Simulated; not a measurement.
# GeSbTe3: relaxation and set-up runs, part 3 of 3

The task: find the equilibrium structure of GeSbTe3, then run the references that a scan would need.

DFT PBE, scalar-relativistic, plane waves, PAW.

**4. Reference run**

input.yaml reads:

```yaml
crystal:
  lattice:
    - [2.0775960216, 1.1995006223, 10.402468017]
    - [-2.0775960216, 1.1995006223, 10.402468017]
    - [0.0, -2.3990012447, 10.402468017]
  atoms:
    - { symbol: Ge, position: [0.5998314341, 0.5998314341, 0.5998314341] }
    - { symbol: Sb, position: [0.3954350695, 0.3954350695, 0.3954350695] }
    - { symbol: Te, position: [0.9991385495, 0.9991385495, 0.9991385495] }
    - { symbol: Te, position: [0.7874225335, 0.7874225335, 0.7874225335] }
    - { symbol: Te, position: [0.2181734134, 0.2181734134, 0.2181734134] }
basis:
  ecutwfc: 420
kpoints:
  mp_grid: { grid: [12, 12, 12] }
hamiltonian:
  xc: pbe
  pseudopotentials: { kind: paw, paw: { folder: soft_1 } }
scf:
  occupations: { method: gaussian, width: 0.15 }
output:
  forces: true
  stress: true
  eigenvalues: true
```

Command:

```
dft run input.yaml --threads 2 --pin off --max-ram 4096MiB --backend cpu --events-out ev --progress --plain --runs-dir out
```

Log, cut to the lines that bear on the results:

```text
Warning: RAYON_NUM_THREADS=2 ignored (pool sized by the plan → 2); use --threads N
[...]
Pseudopotentials: kind: paw
Pseudopotential: Ge, paw, valence charge 14, recommended cutoff 420 eV (normal), <dir>
Pseudopotential: Sb, paw, valence charge 15, recommended cutoff 420 eV (normal), <dir>
Pseudopotential: Te, paw, valence charge 16, recommended cutoff 420 eV (normal), <dir>
Functional definition: PBE
[...]
Crystal: 5 atoms, lattice volume = 155.543 Å³
[...]
  atom   2  Sb     0.00000000    -0.00000000     0.00081587
  atom   3  Te     0.00000000    -0.00000000     0.00114151
  atom   4  Te     0.00000000     0.00000000    -0.00782776
  atom   5  Te     0.00000000    -0.00000000     0.00478836
[...]
--- Stress (GPa, compression-positive) ---
        0.029968       0.000000      -0.000000
        0.000000       0.029968       0.000000
       -0.000000       0.000000      -0.027666
  P = ⅓ Tr σ = 0.0108 GPa (0.108 kbar)
--- Band table (eV; the first three rows and the last of 189) ---
[...]
```

Run time: 1.7 min. Hardware: 2 threads of Arm Neoverse N1, shared host; peak memory 1.1 GiB.

**5. Normal modes**

input.yaml, as its differences from that of step 4:

```diff
@@ -21,4 +21,8 @@
 output:
-  forces: true
-  stress: true
   eigenvalues: true
+phonons:
+  method: fd
+  supercell: [1, 1, 1]
+  amplitude: 0.02
+  eigenvectors: true
+  dielectric: false
```

Command:

```
dft run input.yaml --threads 2 --pin off --max-ram 4096MiB --backend cpu --events-out ev --progress --plain --runs-dir out
```

Log:

```text
Warning: RAYON_NUM_THREADS=2 ignored (pool sized by the plan → 2); use --threads N
[... 10 set-up lines as earlier in the session ...]
Crystal: 5 atoms, lattice volume = 155.543 Å³
Basis set: ecut = 420 eV, 3005 PW (Γ), exchange–correlation on 144×144×144 points (8 copies of the dense FFT grid, shifted against one another)
Bands: 47, of which v1, the nominal top of the filled ones, is band 39 counted from 1 (38 counted from 0)
[... 1 set-up line as earlier in the session ...]
k-points: 189 of 1728 (time reversal used)
[... 7 set-up lines as earlier in the session ...]
Initial density: superposition of atomic densities (chi_scale 0.1, normalization cell, long waves kept (reshape's long-wave potential 0.08 eV rms))
[... 2 set-up lines as earlier in the session ...]
SCF iter   1: F=—  HF=-31720.182853 eV  |F-HF|=—  |Δ(HF+E_count)|=         —  Δρ=1.48e-2  dr2=1.11e0  ethr=3.10e-3  ⟨swp⟩=10.7  Hψ=40185  notcnv=0
preconditioner: auto → LDOS  [metal: Δε(μ)=0.009 eV  Ē_g=8.451 eV  σ=0.150 eV  W_gap=0.03  n_scr=44 (ndim 8)  ℏωp=15.5 eV  f_vac=0.012  D(μ)=2.59/eV (n_scr^D=4)  β→1.0]
SCF iter   2: F=—  HF=-31720.095559 eV  |F-HF|=—  |Δ(HF+E_count)|=   8.73e-2  Δρ=4.85e-3  dr2=7.96e-2  ethr=1.45e-3  ⟨swp⟩=3.0  Hψ=12642  notcnv=0  defer=312
SCF iter   3: F=—  HF=-31720.087375 eV  |F-HF|=—  |Δ(HF+E_count)|=   8.18e-3  Δρ=2.65e-3  dr2=2.49e-2  ethr=1.03e-4  ⟨swp⟩=2.0  Hψ=16552  notcnv=0  defer=312
SCF iter   4: F=—  HF=-31720.082722 eV  |F-HF|=—  |Δ(HF+E_count)|=   4.65e-3  Δρ=5.00e-4  dr2=1.69e-3  ethr=3.24e-5  ⟨swp⟩=2.4  Hψ=14222  notcnv=0  defer=312
SCF iter   5: F=—  HF=-31720.082576 eV  |F-HF|=—  |Δ(HF+E_count)|=   1.47e-4  Δρ=1.32e-4  dr2=8.71e-5  ethr=2.20e-6  ⟨swp⟩=2.2  Hψ=10515  notcnv=0  defer=312
SCF iter   6: F=—  HF=-31720.082553 eV  |F-HF|=—  |Δ(HF+E_count)|=   2.29e-5  Δρ=3.66e-5  dr2=3.83e-6  ethr=1.13e-7  ⟨swp⟩=2.0  Hψ=12984  notcnv=0  defer=312
SCF iter   7: F=—  HF=-31720.082593 eV  |F-HF|=—  |Δ(HF+E_count)|=   4.07e-5  Δρ=7.42e-6  dr2=7.83e-8  ethr=4.98e-9  ⟨swp⟩=2.1  Hψ=15922  notcnv=0  defer=312
SCF iter   8: F=—  HF=-31720.082593 eV  |F-HF|=—  |Δ(HF+E_count)|=   3.72e-8  Δρ=2.06e-6  dr2=1.09e-8  ethr=1.02e-10  ⟨swp⟩=2.0  Hψ=15298  notcnv=0  defer=312
SCF iter   9: F=-31720.082593 eV  HF=-31720.082593 eV  |F-HF|=1.24e-10  |Δ(HF+E_count)|=  3.02e-10  Δρ=8.34e-7  dr2=7.24e-10  ethr=1.30e-12  ⟨swp⟩=11.7  Hψ=46597  notcnv=0
SCF 1 converged in 9 iterations: F = -31720.082593 eV  dr2 = 7.24e-10
Symmetry: 2 space group operations
k-points: 476 of 1728 (time reversal used)
[... 2 set-up lines as earlier in the session ...]
iter 1 solved again at ethr=5.65e-7 eV; its pass at ethr=3.10e-3 eV (dr2=4.35e-4 eV) is discarded
[... 1 line left out ...]
preconditioner: auto → LDOS  [metal: Δε(μ)=0.001 eV  Ē_g=8.464 eV  σ=0.150 eV  W_gap=0.00  n_scr=44 (ndim 8)  ℏωp=15.5 eV  f_vac=0.016  D(μ)=2.54/eV (n_scr^D=4)  β→1.0]
[... 6 lines left out ...]
SCF 2 converged in 7 iterations: F = -31720.081812 eV  dr2 = 7.48e-11
[... 2 lines left out ...]
preconditioner: auto → LDOS  [metal: Δε(μ)=0.001 eV  Ē_g=8.451 eV  σ=0.150 eV  W_gap=0.01  n_scr=44 (ndim 8)  ℏωp=15.5 eV  f_vac=0.016  D(μ)=2.52/eV (n_scr^D=4)  β→1.0]
[... 3 lines left out ...]
SCF iter   5: F=-31720.081735 eV  HF=-31720.081735 eV  |F-HF|=5.09e-11  |Δ(HF+E_count)|=  1.89e-10  Δρ=1.74e-7  dr2=6.04e-11  ethr=1.00e-12  ⟨swp⟩=5.0  Hψ=83565  notcnv=0
SCF 3 converged in 5 iterations: F = -31720.081735 eV  dr2 = 6.04e-11
iter 1 solved again at ethr=2.11e-6 eV; its pass at ethr=3.10e-3 eV (dr2=1.63e-3 eV) is discarded
SCF iter   1: F=—  HF=-31720.081838 eV  |F-HF|=—  |Δ(HF+E_count)|=         —  Δρ=3.86e-4  dr2=1.60e-3  ethr=2.11e-6  ⟨swp⟩=2.0  Hψ=94906  notcnv=0  defer=585
preconditioner: auto → LDOS  [metal: Δε(μ)=0.002 eV  Ē_g=8.458 eV  σ=0.150 eV  W_gap=0.01  n_scr=44 (ndim 8)  ℏωp=15.5 eV  f_vac=0.016  D(μ)=2.53/eV (n_scr^D=4)  β→1.0]
SCF iter   2: F=—  HF=-31720.081696 eV  |F-HF|=—  |Δ(HF+E_count)|=   1.42e-4  Δρ=2.36e-4  dr2=1.25e-4  ethr=2.08e-6  ⟨swp⟩=2.1  Hψ=32545  notcnv=0  defer=585
SCF iter   3: F=—  HF=-31720.081667 eV  |F-HF|=—  |Δ(HF+E_count)|=   2.82e-5  Δρ=1.17e-4  dr2=3.61e-5  ethr=1.62e-7  ⟨swp⟩=2.0  Hψ=32810  notcnv=0  defer=585
SCF iter   4: F=—  HF=-31720.081640 eV  |F-HF|=—  |Δ(HF+E_count)|=   2.74e-5  Δρ=2.99e-5  dr2=2.85e-6  ethr=4.68e-8  ⟨swp⟩=2.0  Hψ=30893  notcnv=0  defer=585
SCF iter   5: F=—  HF=-31720.081681 eV  |F-HF|=—  |Δ(HF+E_count)|=   4.12e-5  Δρ=5.41e-6  dr2=6.32e-8  ethr=3.70e-9  ⟨swp⟩=2.0  Hψ=32802  notcnv=0  defer=585
SCF iter   6: F=—  HF=-31720.081681 eV  |F-HF|=—  |Δ(HF+E_count)|=   1.55e-8  Δρ=1.08e-6  dr2=1.65e-9  ethr=8.21e-11  ⟨swp⟩=2.0  Hψ=40103  notcnv=0  defer=585
SCF iter   7: F=—  HF=-31720.081681 eV  |F-HF|=—  |Δ(HF+E_count)|=  4.44e-10  Δρ=2.35e-7  dr2=1.10e-10  ethr=2.14e-12  ⟨swp⟩=2.0  Hψ=40020  notcnv=0  defer=585
SCF iter   8: F=-31720.081681 eV  HF=-31720.081681 eV  |F-HF|=1.46e-11  |Δ(HF+E_count)|=  1.46e-11  Δρ=7.19e-8  dr2=1.11e-11  ethr=1.00e-12  ⟨swp⟩=4.2  Hψ=72605  notcnv=0
SCF 4 converged in 8 iterations: F = -31720.081681 eV  dr2 = 1.11e-11
```

It took 14 min on 2 threads of Arm Neoverse N1, shared host.

It was stopped at the time limit.

**6. What came out**

What follows sums up all 3 parts. Changes of volume or cell count from the first structure of part 1.

| quantity | value |
| --- | --- |
| relaxed cell (conventional) | a = 4.155 Å, b = 4.155 Å, c = 31.207 Å, α = 90.00°, β = 90.00°, γ = 120.00° |
| space group (0.01 Å) | R3m (No. 160) |
| volume | 31.11 Å³/atom |
| gap on the mesh | none (metal) |

The cell grew by 2.8 % in volume on relaxing. The runs treat Sb, Te without spin-orbit coupling.

The cell is layered and no dispersion term is used, so the spacing and stiffness across the layers are uncertain.
